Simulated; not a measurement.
The system is CoIr.

```
Ir Co
1.0
     1.32421    0.76453    4.16478
    -1.32421    0.76453    4.16478
     0.00000   -1.52907    4.16478
Ir Co
1 1
Direct
  0.50000 0.50000 0.50000
  0.00000 0.00000 0.00000
```

The cell comes from a database or a generator and needn't be the stable form of this composition.

| Property | Result |
| --- | --- |
| Program | unnamed code |
| Task | single point |
| Functional | PBEsol |
| Potentials or basis | built-in PAW |
| Cutoff | 420 eV (not typed: the program's choice for these potentials) |
| k mesh | 12 × 12 × 12 |
| Occupations | fermi-dirac, width 0.05 eV |
| Spin | collinear spin, ferromagnetic start |
| Starting moments | [0.6, 2.0] μB |

On this cell: pressure -5.1 GPa; largest force under 0.003 eV/Å; net moment 1.55 μB per cell; site moments Ir +0.17; Co +1.43 μB; band gap on the k mesh none (metal or under the smearing width).

The same run follows on a disturbed copy (atoms moved at random, drawn with an rms of 0.05 Å):

```
CELL_PARAMETERS angstrom
1.32421 0.76453 4.16478
-1.32421 0.76453 4.16478
0.00000 -1.52907 4.16478
ATOMIC_POSITIONS crystal
Ir 0.51911 0.48774 0.49479
Co 0.01066 0.96225 0.00650
```

What changes?

The energy (extrapolated to zero smearing) moves by +24.0 meV/atom; pressure -3.8 GPa; largest force 0.976 eV/Å; net moment 1.51 μB per cell; site moments Ir +0.16; Co +1.39 μB; band gap on the k mesh none (metal or under the smearing width).

Forces on the atoms (eV/Å):
```
Ir   0.077 -0.156 -0.960
Co  -0.077  0.156  0.960
```

Stress tensor (GPa, compression positive):
```
-4.78  0.15 -0.26
 0.15 -4.00  0.77
-0.26  0.77 -2.66
```

Caveats: the PAW data sets come from PBE, with cores solved anew for the run's functional, which leaves a small shift of forces and pressure.

Timing: of two timed runs behind this (PBEsol single point; inputs of 2 atoms), the shorter took 12 s of wall time and the longer 98 s, on one thread of Intel Xeon at 2.3 GHz. Launch command: `dft run input.yaml --threads 1 --pin off --max-ram 3584MiB --backend cpu --events-out ev --progress --plain --runs-dir out`. The hosts were shared with other jobs. The program was a development build.
